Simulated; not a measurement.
# C2H7BF3N: a spread of methods and bases

Aim: run C2H7BF3N under a spread of inputs, and see what each costs and gives.

Method: the settings change from run to run; program: unnamed code, Gaussian basis.

## (1) The molecule

An earlier PBE0-D4 in a triple-zeta def2 set relaxation fixed the geometry.

SMILES `C[NH+](C)[B-](F)(F)F`, 14 atoms, charge 0, spin multiplicity 1.

Atoms are counted from 1 here; the program's logs count them from 0.

Bond lengths: C1–N2 1.471 Å, C1–H8 1.088 Å, C1–H9 1.092 Å, C1–H10 1.089 Å, N2–C3 1.471 Å, N2–B4 1.659 Å, N2–H11 1.018 Å, C3–H12 1.092 Å, C3–H13 1.089 Å, C3–H14 1.088 Å, B4–F5 1.373 Å, B4–F6 1.373 Å, B4–F7 1.372 Å. Angles: N2–C1–H8 108.9°, N2–C1–H9 110.6°, N2–C1–H10 108.2°, H8–C1–H9 110.3°, H8–C1–H10 109.0°, H9–C1–H10 109.7°, C1–N2–C3 112.0°, C1–N2–B4 111.6°, C1–N2–H11 108.5°, C3–N2–B4 111.6°, C3–N2–H11 108.5°, B4–N2–H11 104.2°, N2–C3–H12 110.6°, N2–C3–H13 108.2°, N2–C3–H14 108.9°, H12–C3–H13 109.7°, H12–C3–H14 110.3°, H13–C3–H14 109.0° and more.

As a file:

```xyz
14
charge 0, multiplicity 1
C    -0.2714    0.3827    1.3610
N    -0.2717   -0.2781    0.0465
C     0.9512   -1.0651   -0.1760
B    -0.5317    0.8065   -1.1817
F    -0.5805    0.0403   -2.3204
F    -1.7327    1.3987   -0.8765
F     0.5347    1.6689   -1.1421
H    -1.2091    0.9196    1.4866
H    -0.1449   -0.3509    2.1593
H     0.5510    1.0960    1.3834
H    -1.0720   -0.9048    0.0002
H     1.0825   -1.8030    0.6177
H     1.7989   -0.3817   -0.1863
H     0.8827   -1.5586   -1.1429
```

## (2) B97M-V/cc-pVTZ-DK

Options: relativity set to none, high accuracy, the search for lower states set to full.

in.yaml reads:

```yaml
crystal:
  periodic: [false, false, false]
  atoms:
    - {symbol: C, position_ang: [-0.271440, 0.382675, 1.360977]}
    - {symbol: N, position_ang: [-0.271689, -0.278087, 0.046497]}
    - {symbol: C, position_ang: [0.951242, -1.065104, -0.175954]}
    - {symbol: B, position_ang: [-0.531690, 0.806550, -1.181695]}
    - {symbol: F, position_ang: [-0.580520, 0.040301, -2.320431]}
    - {symbol: F, position_ang: [-1.732723, 1.398718, -0.876462]}
    - {symbol: F, position_ang: [0.534661, 1.668904, -1.142126]}
    - {symbol: H, position_ang: [-1.209092, 0.919578, 1.486594]}
    - {symbol: H, position_ang: [-0.144859, -0.350922, 2.159282]}
    - {symbol: H, position_ang: [0.550995, 1.096037, 1.383427]}
    - {symbol: H, position_ang: [-1.072016, -0.904751, 0.000155]}
    - {symbol: H, position_ang: [1.082454, -1.802979, 0.617651]}
    - {symbol: H, position_ang: [1.798941, -0.381655, -0.186295]}
    - {symbol: H, position_ang: [0.882736, -1.558567, -1.142918]}
basis:
  gaussian: {orbitals: cc-pVTZ-DK}
hamiltonian: {xc: {name: B97M-V}, pseudopotentials: {relativity: none}}
accuracy: high
scf: {lower_state_search: full}
output: {forces: true}
```

The run is started by

```sh
$ dft run in.yaml --threads 4 --pin off --events-out ev --progress --plain --max-ram 11315MiB
```

Standard output:

```text
Functional definition: B97M-V
  name "B97M-V"
  cite "Mardirossian & Head-Gordon, J. Chem. Phys. 142, 074111 (2015) doi:10.1063/1.4907719"
  cite "Becke, J. Chem. Phys. 107, 8554 (1997) doi:10.1063/1.475007"
  cite "Vydrov & Van Voorhis, J. Chem. Phys. 133, 244103 (2010) doi:10.1063/1.3521275"
  # Of w^i u^j: cxij and so on, Table III.
  parameter cx00 = 1.000
  parameter cx01 = 1.308
  parameter cx02 = 1.901
  parameter cx10 = 0.416
  parameter cx11 = 3.070
  parameter css00 = 1.000
  parameter css02 = -1.855
  parameter css10 = -5.668
  parameter css32 = -20.497
  parameter css42 = -20.364
  parameter cos00 = 1.000
  parameter cos01 = 1.573
  parameter cos03 = -6.298
  parameter cos10 = 2.535
  parameter cos32 = -6.427
  parameter b = 6.0
  parameter c = 0.01
  gx(w, u) = cx00 + cx01*u + cx02*u^2 + (cx10 + cx11*u)*w
  gss(w, u) = css00 + css02*u^2 + css10*w + (css32*w^3 + css42*w^4)*u^2
  gos(w, u) = cos00 + cos01*u + cos03*u^3 + cos10*w + cos32*w^3*u^2
  exchange = spin_sum(e_x_unif_s*gx(b97_w, b97_u_x))
  correlation = spin_sum(e_c_pw_mod_same_spin*gss(b97_w, b97_u_same))
      + integral(e_c_pw_mod_opposite_spin*gos(b97_w_opposite, b97_u_opposite)) + vv10(b, c)
5622 factors; integrals over basis functions are off by at most 1.7e-8 eV
mean field evaluation 1: about -12503.2643 eV, gradient 7.0e1 eV
mean field evaluation 2: about -12503.2582 eV, gradient 7.0e1 eV
mean field evaluation 4: about -12511.9884 eV, gradient 7.3e0 eV
mean field evaluation 8: about -12512.0828 eV, gradient 3.3e-1 eV
mean field evaluation 16: about -12512.0830 eV, gradient 6.8e-5 eV
mean field -12512.08299309 eV, -459.8105690015 hartree, gradient 5.3e-8 eV, S^2 0.000000; 0 other end points of the search recorded, 0 dependent functions left out
the calculation of the forces begins
reference -12512.08299995 eV, -459.8105692536 hartree; 29, 29 occupied and 279, 279 virtual orbitals, 5622 factors
WARN: the results are in doubt because the basis set is contracted for relativity, which is off
Total energy: -12512.08299995 eV, -459.8105692536 hartree
Atom 0 at    -0.271440     0.382675     1.360977 Å, force    -0.008892     0.113044     0.240636 eV/Å
Atom 1 at    -0.271689    -0.278087     0.046497 Å, force    -0.229969    -0.094980    -0.093739 eV/Å
Atom 2 at     0.951242    -1.065104    -0.175954 Å, force     0.214631    -0.151806    -0.040538 eV/Å
Atom 3 at    -0.531690     0.806550    -1.181695 Å, force    -0.063827     0.226250    -0.263933 eV/Å
Atom 4 at    -0.580520     0.040301    -2.320431 Å, force     0.027564     0.124323     0.266986 eV/Å
Atom 5 at    -1.732723     1.398718    -0.876462 Å, force     0.256910    -0.145313    -0.019867 eV/Å
Atom 6 at     0.534661     1.668904    -1.142126 Å, force    -0.195213    -0.208498     0.039962 eV/Å
Atom 7 at    -1.209092     0.919578     1.486594 Å, force     0.217495    -0.126486    -0.043208 eV/Å
Atom 8 at    -0.144859    -0.350922     2.159282 Å, force    -0.020208     0.160611    -0.157981 eV/Å
Atom 9 at     0.550995     1.096037     1.383427 Å, force    -0.174985    -0.161352    -0.028113 eV/Å
Atom 10 at    -1.072016    -0.904751     0.000155 Å, force     0.185433     0.116587     0.037721 eV/Å
Atom 11 at     1.082454    -1.802979     0.617651 Å, force    -0.014313     0.153608    -0.165479 eV/Å
Atom 12 at     1.798941    -0.381655    -0.186295 Å, force    -0.200655    -0.130623     0.004712 eV/Å
Atom 13 at     0.882736    -1.558567    -1.142918 Å, force     0.006030     0.124636     0.222840 eV/Å
Dipole moment:     0.238941    -0.793545     0.937276 e Å
In doubt: the basis set is contracted for relativity, which is off
```

It took 58 s on 4 threads of Intel Xeon Platinum 8375C at 2.90GHz, shared host; peak memory 3.4 GiB.

Largest force 0.353 eV/Å, dipole 6.01 D. The log holds a warning on this run.

## (3) r2SCAN50/def2-TZVP

Options: D3(BJ) dispersion.

in.yaml, as its differences from that of step 2:

```diff
@@ -18,6 +18,4 @@
 basis:
-  gaussian: {orbitals: cc-pVTZ-DK}
-hamiltonian: {xc: {name: B97M-V}, pseudopotentials: {relativity: none}}
-accuracy: high
-scf: {lower_state_search: full}
+  gaussian: {orbitals: def2-TZVP}
+hamiltonian: {xc: {name: r2SCAN50}, dispersion: d3bj}
 output: {forces: true}
```

Same command.

Standard output:

```text
Warning: the engine holds no damping parameters fitted to this dispersion correction and functional, so the run takes those fitted to r2scan50 beside the three-body term, which d3bj leaves out (hamiltonian.dispersion, under Limitations)
Functional definition: r2SCAN50
  name "r2SCAN50"
  cite "Bursch, Neugebauer, Ehlert & Grimme, J. Chem. Phys. 156, 134105 (2022) doi:10.1063/5.0086040"
  cite "Furness, Kaplan, Ning, Perdew & Sun, J. Phys. Chem. Lett. 11, 8208 (2020) doi:10.1021/acs.jpclett.0c02405"
  cite "Furness, Kaplan, Ning, Perdew & Sun, J. Phys. Chem. Lett. 11, 9248 (2020) doi:10.1021/acs.jpclett.0c03077"
  parent r2scan
  parameter a = 0.5
  parameter k0 = 0.174
  parameter k1 = 0.065
  parameter a1 = 4.9479
  exchange = (1 - a)*r2scan_x(k0 = k0, k1 = k1, a1 = a1) + a*exact_x
  correlation = r2scan_c
1653 factors; their error is unknown
mean field evaluation 1: about -12502.3971 eV, gradient 5.6e1 eV
mean field evaluation 2: about -12504.3289 eV, gradient 4.8e1 eV
mean field evaluation 4: about -12507.6200 eV, gradient 1.3e0 eV
mean field evaluation 8: about -12507.7004 eV, gradient 5.1e-1 eV
mean field evaluation 16: about -12507.7007 eV, gradient 5.2e-5 eV
mean field -12507.70071150 eV, -459.6495231235 hartree, gradient 5.2e-5 eV, S^2 0.000000; 0 other end points of the search recorded, 0 dependent functions left out
the calculation of the forces begins
reference -12507.70071919 eV, -459.6495234063 hartree; 29, 29 occupied and 230, 230 virtual orbitals, 1653 factors
Total energy: -12507.79815421 eV, -459.6531040772 hartree
Atom 0 at    -0.271440     0.382675     1.360977 Å, force     0.010374     0.018817    -0.067906 eV/Å
Atom 1 at    -0.271689    -0.278087     0.046497 Å, force    -0.117857    -0.098779    -0.000919 eV/Å
Atom 2 at     0.951242    -1.065104    -0.175954 Å, force    -0.026534     0.062503    -0.021585 eV/Å
Atom 3 at    -0.531690     0.806550    -1.181695 Å, force    -0.025260     0.109463    -0.123207 eV/Å
Atom 4 at    -0.580520     0.040301    -2.320431 Å, force     0.034035     0.393539     0.606235 eV/Å
Atom 5 at    -1.732723     1.398718    -0.876462 Å, force     0.635050    -0.314296    -0.146527 eV/Å
Atom 6 at     0.534661     1.668904    -1.142126 Å, force    -0.553044    -0.464721    -0.004406 eV/Å
Atom 7 at    -1.209092     0.919578     1.486594 Å, force     0.268269    -0.162037    -0.049274 eV/Å
Atom 8 at    -0.144859    -0.350922     2.159282 Å, force    -0.036086     0.199100    -0.252808 eV/Å
Atom 9 at     0.550995     1.096037     1.383427 Å, force    -0.229918    -0.212375    -0.024446 eV/Å
Atom 10 at    -1.072016    -0.904751     0.000155 Å, force     0.349944     0.274709     0.019614 eV/Å
Atom 11 at     1.082454    -1.802979     0.617651 Å, force    -0.059243     0.226396    -0.223884 eV/Å
Atom 12 at     1.798941    -0.381655    -0.186295 Å, force    -0.256023    -0.181186     0.008923 eV/Å
Atom 13 at     0.882736    -1.558567    -1.142918 Å, force     0.006295     0.148867     0.280190 eV/Å
Dipole moment:     0.257550    -0.833482     0.989690 e Å
```

Run time: 6.5 s. Hardware: 4 threads of Intel Xeon Platinum 8375C at 2.90GHz, shared host; peak memory 0.89 GiB.

Largest force 0.724 eV/Å, dipole 6.34 D.

## (4) wPBEh/pcseg-2

in.yaml, as its differences from that of step 3:

```diff
@@ -18,4 +18,4 @@
 basis:
-  gaussian: {orbitals: def2-TZVP}
-hamiltonian: {xc: {name: r2SCAN50}, dispersion: d3bj}
+  gaussian: {orbitals: pcseg-2}
+hamiltonian: {xc: {name: wPBEh}}
 output: {forces: true}
```

Same command.

Standard output:

```text
Functional definition: wPBEh
  name "wPBEh"
  cite "Heyd, Scuseria & Ernzerhof, J. Chem. Phys. 118, 8207 (2003) doi:10.1063/1.1564060"
  cite "Krukau, Vydrov, Izmaylov & Scuseria, J. Chem. Phys. 125, 224106 (2006) doi:10.1063/1.2404663"
  cite "Heyd & Scuseria, J. Chem. Phys. 120, 7274 (2004) doi:10.1063/1.1668634"
  cite "Ernzerhof & Perdew, J. Chem. Phys. 109, 3313 (1998) doi:10.1063/1.476928"
  cite "Perdew, Burke & Ernzerhof, Phys. Rev. Lett. 77, 3865 (1996) doi:10.1103/PhysRevLett.77.3865"
  parent pbe
  parameter a = 0.25
  parameter omega = 0.11/bohr
  exchange = wpbe_x - a*pbe_x_sr(omega) + a*exact_x_sr(omega)
  correlation = pbe_c
1479 factors; their error is unknown
113 factors; integrals over basis functions are off by at most 2.7e-7 eV
mean field evaluation 1: about -12494.7827 eV, gradient 7.2e1 eV
mean field evaluation 2: about -12490.1117 eV, gradient 8.8e1 eV
mean field evaluation 4: about -12504.2274 eV, gradient 3.0e0 eV
mean field evaluation 8: about -12504.2415 eV, gradient 3.9e-2 eV
mean field evaluation 16: about -12504.2281 eV, gradient 6.4e-5 eV
mean field -12504.22814989 eV, -459.5219088383 hartree, gradient 6.4e-5 eV, S^2 0.000000; 0 other end points of the search recorded, 0 dependent functions left out
the calculation of the forces begins
reference -12504.22820179 eV, -459.5219107454 hartree; 29, 29 occupied and 279, 279 virtual orbitals, 1479 factors
Total energy: -12504.22820179 eV, -459.5219107454 hartree
Atom 0 at    -0.271440     0.382675     1.360977 Å, force    -0.004575     0.027730     0.058652 eV/Å
Atom 1 at    -0.271689    -0.278087     0.046497 Å, force    -0.062570    -0.053653     0.000532 eV/Å
Atom 2 at     0.951242    -1.065104    -0.175954 Å, force     0.051279    -0.038275    -0.011508 eV/Å
Atom 3 at    -0.531690     0.806550    -1.181695 Å, force    -0.005049     0.006021    -0.009849 eV/Å
Atom 4 at    -0.580520     0.040301    -2.320431 Å, force    -0.003143     0.009917    -0.007503 eV/Å
Atom 5 at    -1.732723     1.398718    -0.876462 Å, force    -0.000173     0.007136    -0.010750 eV/Å
Atom 6 at     0.534661     1.668904    -1.142126 Å, force    -0.008229     0.004788    -0.011450 eV/Å
Atom 7 at    -1.209092     0.919578     1.486594 Å, force     0.038233    -0.019824     0.005113 eV/Å
Atom 8 at    -0.144859    -0.350922     2.159282 Å, force    -0.005474     0.032459    -0.030042 eV/Å
Atom 9 at     0.550995     1.096037     1.383427 Å, force    -0.032117    -0.027950     0.006543 eV/Å
Atom 10 at    -1.072016    -0.904751     0.000155 Å, force     0.051963     0.041616     0.002119 eV/Å
Atom 11 at     1.082454    -1.802979     0.617651 Å, force    -0.002364     0.028915    -0.033906 eV/Å
Atom 12 at     1.798941    -0.381655    -0.186295 Å, force    -0.028382    -0.032166     0.002128 eV/Å
Atom 13 at     0.882736    -1.558567    -1.142918 Å, force     0.010601     0.013285     0.039922 eV/Å
Dipole moment:     0.255275    -0.821439     0.976536 e Å
```

Run time: 6 s. Hardware: 4 threads of Intel Xeon Platinum 8375C at 2.90GHz, shared host; peak memory 1.1 GiB.

Largest force 0.082 eV/Å, dipole 6.25 D.

## (5) revPBE/def2-mTZVP

in.yaml, as its differences from that of step 4:

```diff
@@ -18,4 +18,4 @@
 basis:
-  gaussian: {orbitals: pcseg-2}
-hamiltonian: {xc: {name: wPBEh}}
+  gaussian: {orbitals: def2-mTZVP}
+hamiltonian: {xc: {name: revPBE}}
 output: {forces: true}
```

Launched as before.

Standard output:

```text
Functional definition: revPBE
  name "revPBE"
  cite "Zhang & Yang, Phys. Rev. Lett. 80, 890 (1998) doi:10.1103/PhysRevLett.80.890"
  cite "Perdew, Burke & Ernzerhof, Phys. Rev. Lett. 77, 3865 (1996) doi:10.1103/PhysRevLett.77.3865"
  parameter kappa = 1.245
  parameter beta = 0.06672455060314922
  exchange = pbe_x(kappa = kappa, mu = beta*pi^2/3)
  correlation = pbe_c(beta = beta)
1417 factors; their error is unknown
mean field evaluation 1: about -12499.1027 eV, gradient 8.1e1 eV
mean field evaluation 2: about -12483.2025 eV, gradient 1.2e2 eV
mean field evaluation 4: about -12511.0753 eV, gradient 6.2e0 eV
mean field evaluation 8: about -12511.0797 eV, gradient 4.3e-1 eV
mean field evaluation 16: about -12511.0801 eV, gradient 9.0e-5 eV
mean field -12511.08009631 eV, -459.7737132249 hartree, gradient 1.9e-5 eV, S^2 0.000000; 0 other end points of the search recorded, 0 dependent functions left out
the calculation of the forces begins
reference -12511.08015491 eV, -459.7737153781 hartree; 29, 29 occupied and 125, 125 virtual orbitals, 1417 factors
Total energy: -12511.08015491 eV, -459.7737153781 hartree
Atom 0 at    -0.271440     0.382675     1.360977 Å, force    -0.020149     0.127199     0.386017 eV/Å
Atom 1 at    -0.271689    -0.278087     0.046497 Å, force    -0.066071     0.053689    -0.103438 eV/Å
Atom 2 at     0.951242    -1.065104    -0.175954 Å, force     0.309375    -0.262769    -0.028085 eV/Å
Atom 3 at    -0.531690     0.806550    -1.181695 Å, force     0.013088    -0.080773     0.086172 eV/Å
Atom 4 at    -0.580520     0.040301    -2.320431 Å, force    -0.063231    -0.517378    -0.850649 eV/Å
Atom 5 at    -1.732723     1.398718    -0.876462 Å, force    -0.877438     0.443242     0.170351 eV/Å
Atom 6 at     0.534661     1.668904    -1.142126 Å, force     0.747676     0.652023    -0.017363 eV/Å
Atom 7 at    -1.209092     0.919578     1.486594 Å, force    -0.211947     0.129409     0.077997 eV/Å
Atom 8 at    -0.144859    -0.350922     2.159282 Å, force     0.022696    -0.154613     0.248956 eV/Å
Atom 9 at     0.550995     1.096037     1.383427 Å, force     0.175186     0.174106     0.056948 eV/Å
Atom 10 at    -1.072016    -0.904751     0.000155 Å, force    -0.353365    -0.313320     0.013979 eV/Å
Atom 11 at     1.082454    -1.802979     0.617651 Å, force     0.076682    -0.218066     0.181438 eV/Å
Atom 12 at     1.798941    -0.381655    -0.186295 Å, force     0.226772     0.113295    -0.007900 eV/Å
Atom 13 at     0.882736    -1.558567    -1.142918 Å, force     0.020726    -0.146046    -0.214423 eV/Å
Dipole moment:     0.244965    -0.808096     0.955768 e Å
```

Run time: 1.4 s. Hardware: 4 threads of Intel Xeon Platinum 8375C at 2.90GHz, shared host.

Largest force 0.998 eV/Å, dipole 6.13 D.

## (6) wPBEh/def2-mTZVP

Set apart from the defaults: charge +1, multiplicity 2, a grid of angular degree 11, a point charge of 0.50 e beside it, high accuracy.

in.yaml, as its differences from that of step 5:

```diff
@@ -18,4 +18,7 @@
 basis:
-  gaussian: {orbitals: def2-mTZVP}
-hamiltonian: {xc: {name: revPBE}}
+  gaussian: {orbitals: def2-mTZVP, final_grid: {core_spheres: 5, valence_spheres: 4, degree: 11}, point_charges: [{charge: 0.50, position_ang: [4.683, -0.909, 0.498]}]}
+total_charge: 1
+magnetization: {spin_polarized: true, initial_magnetization: 1}
+hamiltonian: {xc: {name: wPBEh}}
+accuracy: high
 output: {forces: true}
```

Same command.

Standard output:

```text
Functional definition: wPBEh
  name "wPBEh"
  cite "Heyd, Scuseria & Ernzerhof, J. Chem. Phys. 118, 8207 (2003) doi:10.1063/1.1564060"
  cite "Krukau, Vydrov, Izmaylov & Scuseria, J. Chem. Phys. 125, 224106 (2006) doi:10.1063/1.2404663"
  cite "Heyd & Scuseria, J. Chem. Phys. 120, 7274 (2004) doi:10.1063/1.1668634"
  cite "Ernzerhof & Perdew, J. Chem. Phys. 109, 3313 (1998) doi:10.1063/1.476928"
  cite "Perdew, Burke & Ernzerhof, Phys. Rev. Lett. 77, 3865 (1996) doi:10.1103/PhysRevLett.77.3865"
  parent pbe
  parameter a = 0.25
  parameter omega = 0.11/bohr
  exchange = wpbe_x - a*pbe_x_sr(omega) + a*exact_x_sr(omega)
  correlation = pbe_c
3287 factors; integrals over basis functions are off by at most 7.9e-9 eV
124 factors; integrals over basis functions are off by at most 2.5e-9 eV
mean field evaluation 1: about -12477.4159 eV, gradient 6.2e1 eV
mean field evaluation 2: about -12466.3420 eV, gradient 8.8e1 eV
mean field evaluation 4: about -12490.2198 eV, gradient 3.3e0 eV
mean field evaluation 8: about -12490.3900 eV, gradient 1.0e0 eV
mean field evaluation 16: about -12490.3950 eV, gradient 7.8e-3 eV
mean field evaluation 32: about -12490.3950 eV, gradient 5.6e-5 eV
mean field evaluation 64: about -12490.1858 eV, gradient 1.6e0 eV
mean field -12490.39496831 eV, -459.0135487917 hartree, gradient 9.2e-8 eV, S^2 0.754593; 7 other end points of the search recorded, 0 dependent functions left out
the calculation of the forces begins
reference -12490.39497089 eV, -459.0135488865 hartree; 29, 28 occupied and 125, 126 virtual orbitals, 3287 factors
Total energy: -12490.39497089 eV, -459.0135488865 hartree
Atom 0 at    -0.271440     0.382675     1.360977 Å, force    -0.486192     1.475657    -0.874887 eV/Å
Atom 1 at    -0.271689    -0.278087     0.046497 Å, force     0.915073    -2.352640     3.092079 eV/Å
Atom 2 at     0.951242    -1.065104    -0.175954 Å, force     0.132445     0.563741    -1.442999 eV/Å
Atom 3 at    -0.531690     0.806550    -1.181695 Å, force    -0.960676     3.358392    -3.823166 eV/Å
Atom 4 at    -0.580520     0.040301    -2.320431 Å, force     0.229308    -0.241394     1.252493 eV/Å
Atom 5 at    -1.732723     1.398718    -0.876462 Å, force     0.775669    -0.897249     0.553409 eV/Å
Atom 6 at     0.534661     1.668904    -1.142126 Å, force    -0.287318    -1.074660     0.723370 eV/Å
Atom 7 at    -1.209092     0.919578     1.486594 Å, force    -0.028492    -0.086822     0.189114 eV/Å
Atom 8 at    -0.144859    -0.350922     2.159282 Å, force     0.029378    -0.428847     0.083812 eV/Å
Atom 9 at     0.550995     1.096037     1.383427 Å, force     0.150429    -0.003092     0.233590 eV/Å
Atom 10 at    -1.072016    -0.904751     0.000155 Å, force    -0.639382    -0.061716    -0.460976 eV/Å
Atom 11 at     1.082454    -1.802979     0.617651 Å, force    -0.263186    -0.102753     0.278039 eV/Å
Atom 12 at     1.798941    -0.381655    -0.186295 Å, force     0.072226     0.014664     0.111882 eV/Å
Atom 13 at     0.882736    -1.558567    -1.142918 Å, force     0.039564    -0.149169     0.068492 eV/Å
Dipole moment:     0.155781    -0.994291     1.201213 e Å
```

Run time: 14 s. Hardware: 4 threads of Intel Xeon Platinum 8375C at 2.90GHz, shared host; peak memory 1 GiB.

Largest force 5.179 eV/Å, ⟨S²⟩ 0.755.

(Part 1 of 2 ends here.)
